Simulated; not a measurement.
# AgCl: stress in a strained cell

AgCl is deformed so: equal xy, yz and zx engineering shear strains of -2 %. What stress and forces result, by LAPW, PAW and all-electron datasets made for the crystal?

Computed with an electronic-structure code (DFT PBE, scalar-relativistic, unless a step's input says otherwise).

**1. The structure to begin with**

The structure is cubic, space group Fm-3m (No. 225). Conventional cell: a = 5.546 Å, b = 5.546 Å, c = 5.546 Å, α = 90.00°, β = 90.00°, γ = 90.00°. Ag (site symmetry m-3m) has 6 Cl at 2.77 Å as nearest neighbours. Cl (site symmetry m-3m) is surrounded by 6 Ag at 2.77 Å.

As a file:

```
CELL_PARAMETERS angstrom
0.00000 2.77315 2.77315
2.77315 0.00000 2.77315
2.77315 2.77315 0.00000
ATOMIC_POSITIONS crystal
Ag 0.50000 0.50000 0.50000
Cl 0.00000 0.00000 0.00000
```

Atoms are numbered in the order of the input: Ag1, Cl2.

**2. After the deformation**

Space group Fm-3m before, R-3m after.

**3. All-electron LAPW**

Contents of input.yaml:

```yaml
crystal:
  lattice:
    - [-0.055463, 2.7454185, 2.7454185]
    - [2.7454185, -0.055463, 2.7454185]
    - [2.7454185, 2.7454185, -0.055463]
  atoms:
    - { symbol: Ag, position: [0.5, 0.5, 0.5] }
    - { symbol: Cl, position: [0.0, 0.0, 0.0] }
kpoints:
  mp_grid: { grid: [8, 8, 8] }
  band_path:
    path:
      - [0.0, 0.0, 0.0]
      - [0.5, 0.5, 0.5]
      - [0.2551801333, 0.5, 0.7448198667]
      - [-0.2551801333, 0.2551801333, 0.5]
      - [0.0, 0.0, 0.5]
      - [0.0, 0.0, 0.0]
      - [-0.3775900666, 0.0, 0.3775900666]
      - [0.0, 0.3775900666, 0.6224099334]
      - [0.0, 0.5, 0.5]
    npoints: 5
scf:
  occupations: { method: fermi_dirac, width: 0.02 }
hamiltonian:
  xc: pbe
  pseudopotentials: { kind: all_electron, lapw: { basis_error: 0.0005 } }
output:
  forces: true
  stress: true
  eigenvalues: true
```

Started as:

```
> dft run input.yaml --threads 1 --pin off --max-ram 3072MiB --backend cpu --events-out ev --progress --plain --runs-dir out
```

What it wrote (excerpt; [...] marks lines left out):

```text
LAPW: plane waves up to 7.723 Å⁻¹, error target 5.0e-4 eV per atom; small_component_spin mean_spin; Cl in spheres of 1.246 Å, 15 of its electrons in bands, Dirac shells []; Ag in spheres of 1.527 Å, 19 of its electrons in bands, Dirac shells []
[...]
Pseudopotentials: kind: all_electron
Pseudopotential: Ag, LAPW, valence charge 19, Koelling and Harmon's equation, gaussian nucleus
Pseudopotential: Cl, LAPW, valence charge 15, Koelling and Harmon's equation, gaussian nucleus
Functional definition: PBE
[...]
Crystal: 2 atoms, lattice volume = 42.640 Å³
Basis set: ecut = 227.2473031692264 eV, 331 PW (Γ), exchange–correlation at level 2
Bands: 21, of which v1, the nominal top of the filled ones, is band 17 counted from 1 (16 counted from 0)
Symmetry: 12 space group operations
Space group: R-3m (ITA 166), of the structure as read, at distance tolerance 3.5e-5 Å
k-points: 65 of 512
[...]
SCF iter   1: F=—  HF=-157215.359109 eV  |F-HF|=—  |Δ(HF+E_count)|=         —  Δρ=2.14e-2  dr2=3.89e-1  ethr=1.14e-3  ⟨swp⟩=2.0  Hψ=9064  notcnv=0
[...]
the basis was enlarged: its passes take 96.8 KiB over the memory plan, 1 of 1 planned eigensolver slots
[...]
SCF iter   7: F=-157215.174204 eV  HF=-157215.174204 eV  |F-HF|=6.55e-9  |Δ(HF+E_count)|=   6.16e-7  Δρ=2.05e-6  dr2=1.73e-9  ethr=7.95e-10  ⟨swp⟩=3.0  Hψ=4370  notcnv=0
[...]
NSCF: frozen V_eff on 41 k-points
SCF converged after 7 iterations
Free energy (F): -157215.174204 eV
[...]
E sigma→0 (E₀):  -157215.174204 eV
Fermi energy:    9.500549 eV
[...]
--- Forces (eV/Å), atoms counted from 1 ---
  atom   1  Ag     0.00000000    -0.00000000     0.00000000
  atom   2  Cl    -0.00000000    -0.00000000    -0.00000000
[...]
--- Stress (GPa, compression-positive) ---
        1.605793       0.103356       0.103356
        0.103356       1.605793       0.103356
        0.103356       0.103356       1.605793
  P = ⅓ Tr σ = 1.6058 GPa (16.058 kbar)
--- Band table (eV; the first three rows and the last of 65) ---
  k-point 0: bands = ["-236.8788", "-175.7988", "-175.7988", "-175.7919", "-80.6891", "-44.2261", "-44.2222", "-44.2222", "-6.1277", "6.5538", "6.5538", "6.6041", "6.6197", "6.6197", "6.6585", "6.6585", "6.7860", "9.9270", "19.6007", "19.6007", "19.9475"]
[...]
```

Wall time 13 s (1 thread of Intel Xeon Platinum 8375C at 2.90GHz (Ice Lake), shared host); peak memory 0.39 GiB.

Read from it: pressure 1.61 GPa; gap 0.89 eV, indirect from T to Γ.

**4. Frozen-core PAW**

Contents of input.yaml:

```yaml
crystal:
  lattice:
    - [-0.055463, 2.7454185, 2.7454185]
    - [2.7454185, -0.055463, 2.7454185]
    - [2.7454185, 2.7454185, -0.055463]
  atoms:
    - { symbol: Ag, position: [0.5, 0.5, 0.5] }
    - { symbol: Cl, position: [0.0, 0.0, 0.0] }
kpoints:
  mp_grid: { grid: [8, 8, 8] }
scf:
  occupations: { method: fermi_dirac, width: 0.02 }
hamiltonian:
  xc: pbe
  pseudopotentials: { kind: paw }
output:
  forces: true
  stress: true
  eigenvalues: true
  efg: { contact_densities: true }
```

Started as:

```
> dft run input.yaml --threads 1 --pin off --max-ram 3072MiB --backend cpu --events-out ev --progress --plain --runs-dir out
```

What it wrote (excerpt; [...] marks lines left out):

```text
Ag: output.efg is read without spin–orbit coupling, which moves field gradients at and beside such atoms by some per cent and up to a factor of two; PAW files take it under magnetization.noncollinear and magnetization.spin_orbit
[...]
Pseudopotentials: kind: paw
Pseudopotential: Ag, paw, valence charge 19, recommended cutoff 420 eV (normal)
Pseudopotential: Cl, paw, valence charge 7, recommended cutoff 420 eV (normal)
[... 1 set-up line as earlier in the session ...]
[...]
Crystal: 2 atoms, lattice volume = 42.640 Å³
Basis set: ecut = 420 eV, 845 PW (Γ), exchange–correlation on 54×54×54 points (8 copies of the dense FFT grid, shifted against one another)
Bands: 17, of which v1, the nominal top of the filled ones, is band 13 counted from 1 (12 counted from 0)
[... 2 set-up lines as earlier in the session ...]
k-points: 65 of 512
[...]
  atom   1  Ag    -0.00000000     0.00000000     0.00000000
  atom   2  Cl     0.00000000    -0.00000000    -0.00000000
[...]
--- Stress (GPa, compression-positive) ---
        1.606021       0.103271       0.103271
        0.103271       1.606021       0.103271
        0.103271       0.103271       1.606021
  P = ⅓ Tr σ = 1.6060 GPa (16.060 kbar)
--- PAW observables at the nuclei: V_zz in 10²¹ V/m², potentials from the cell's mean, atoms counted from 1 ---
  atom   1  Ag V_zz =    +0.459326   η = 0.0000   by run symmetry: allowed
            electrostatic potential = -7475.617082 V   contact ρ = 948343.581610 e/Å³
  atom   2  Cl V_zz =    -0.880436   η = 0.0000   by run symmetry: allowed
            electrostatic potential = -1777.731370 V   contact ρ = 24097.473188 e/Å³
--- Band table (eV; the first three rows and the last of 65) ---
  k-point 0: bands = ["-81.5937", "-45.1328", "-45.1287", "-45.1287", "-7.0388", "5.6440", "5.6440", "5.6942", "5.7098", "5.7098", "5.7485", "5.7485", "5.8761", "9.0153", "18.6901", "18.6901", "19.0367"]
[...]
```

Run time: 3.8 s. Hardware: 1 thread of Intel Xeon Platinum 8375C at 2.90GHz (Ice Lake), shared host; peak memory 0.41 GiB.

This run gives: pressure 1.61 GPa; gap on the k mesh 0.89 eV; Vzz Ag1 0.46 (η = 0.00), Cl2 -0.88 (η = 0.00) (10²¹ V/m²).

**5. Datasets made for this crystal**

input.yaml, as its differences from that of step 4:

```diff
@@ -14,3 +14,3 @@
   xc: pbe
-  pseudopotentials: { kind: paw }
+  pseudopotentials: { kind: all_electron, datasets: crystal }
 output:
```

Started as:

```
> dft run input.yaml --threads 1 --pin off --max-ram 3072MiB --backend cpu --events-out ev --progress --plain --runs-dir out
```

What it wrote (excerpt; [...] marks lines left out):

```text
[...]
Ag: output.efg is read without spin–orbit coupling, which moves field gradients at and beside such atoms by some per cent and up to a factor of two; PAW files take it under magnetization.noncollinear and magnetization.spin_orbit
[...]
[... 1 set-up line as earlier in the session ...]
Pseudopotential: Ag, paw, valence charge 19, recommended cutoff 260 eV (normal), Koelling and Harmon's equation, gaussian nucleus
Pseudopotential: Cl, paw, valence charge 7, recommended cutoff 260 eV (normal), Koelling and Harmon's equation, gaussian nucleus
[... 1 set-up line as earlier in the session ...]
[...]
Crystal: 2 atoms, lattice volume = 42.640 Å³
Basis set: ecut = 260 eV, 411 PW (Γ), exchange–correlation on 48×48×48 points (8 copies of the dense FFT grid, shifted against one another)
Bands: 13, of which v1, the nominal top of the filled ones, is band 9 counted from 1 (8 counted from 0)
[... 1 set-up line as earlier in the session ...]
[...]
--- Forces (eV/Å), atoms counted from 1 ---
  atom   1  Ag     0.00000000    -0.00000000    -0.00000000
  atom   2  Cl     0.00000000     0.00000000    -0.00000000
[...]
--- Stress (GPa, compression-positive) ---
        1.609731       0.103234       0.103234
        0.103234       1.609731       0.103234
        0.103234       0.103234       1.609731
  P = ⅓ Tr σ = 1.6097 GPa (16.097 kbar)
  It holds what live shells' own plane waves past their cutoff add
--- PAW observables at the nuclei: V_zz in 10²¹ V/m², potentials from the cell's mean, atoms counted from 1 ---
  atom   1  Ag V_zz =    +0.456675   η = 0.0000   by run symmetry: allowed
            electrostatic potential = -7475.544008 V   contact ρ = 948346.174285 e/Å³
  atom   2  Cl V_zz =    -0.873584   η = 0.0000   by run symmetry: allowed
            electrostatic potential = -1777.696078 V   contact ρ = 24122.307768 e/Å³
--- Band table (eV; the first three rows and the last of 65) ---
  k-point 0: bands = ["-6.1277", "6.5539", "6.5539", "6.6042", "6.6196", "6.6196", "6.6586", "6.6586", "6.7860", "9.9270", "19.6008"]
[...]
```

It took 6.1 s on 1 thread of Intel Xeon Platinum 8375C at 2.90GHz (Ice Lake), shared host; peak memory 0.51 GiB.

In short: pressure 1.61 GPa; gap on the k mesh 0.89 eV; Vzz Ag1 0.46 (η = 0.00), Cl2 -0.87 (η = 0.00) (10²¹ V/m²).

**6. Side by side**

Stress (GPa, compression positive):

```
          method    xx    yy    zz    yz    xz    xy
            LAPW  1.61  1.61  1.61  0.10  0.10  0.10
             PAW  1.61  1.61  1.61  0.10  0.10  0.10
crystal datasets  1.61  1.61  1.61  0.10  0.10  0.10
```

| method | pressure (GPa) | gap on the k mesh (eV) | Vzz Ag1 (10²¹ V/m²) | Vzz Cl2 (10²¹ V/m²) | SCF cycles, all passes |
| --- | --- | --- | --- | --- | --- |
| LAPW | 1.61 | 0.89 | – | – | 7 |
| PAW | 1.61 | 0.89 | 0.46 | -0.88 | 6 |
| crystal datasets | 1.61 | 0.89 | 0.46 | -0.87 | 8 |

**7. Outcome**

```
                                 quantity                                           value
                                 pressure  LAPW 1.61, PAW 1.61, crystal datasets 1.61 GPa
largest shear or deviatoric stress (LAPW)                                        0.10 GPa
```

What this shows: The largest part of the stress beyond the pressure is 0.10 GPa in size; the atoms are carried along and not relaxed. No run of the undeformed cell stands beside it, so the pressure holds what the given cell had before the change. PAW: stress within 0.01 GPa of LAPW. Crystal datasets: stress within 0.01 GPa of LAPW.
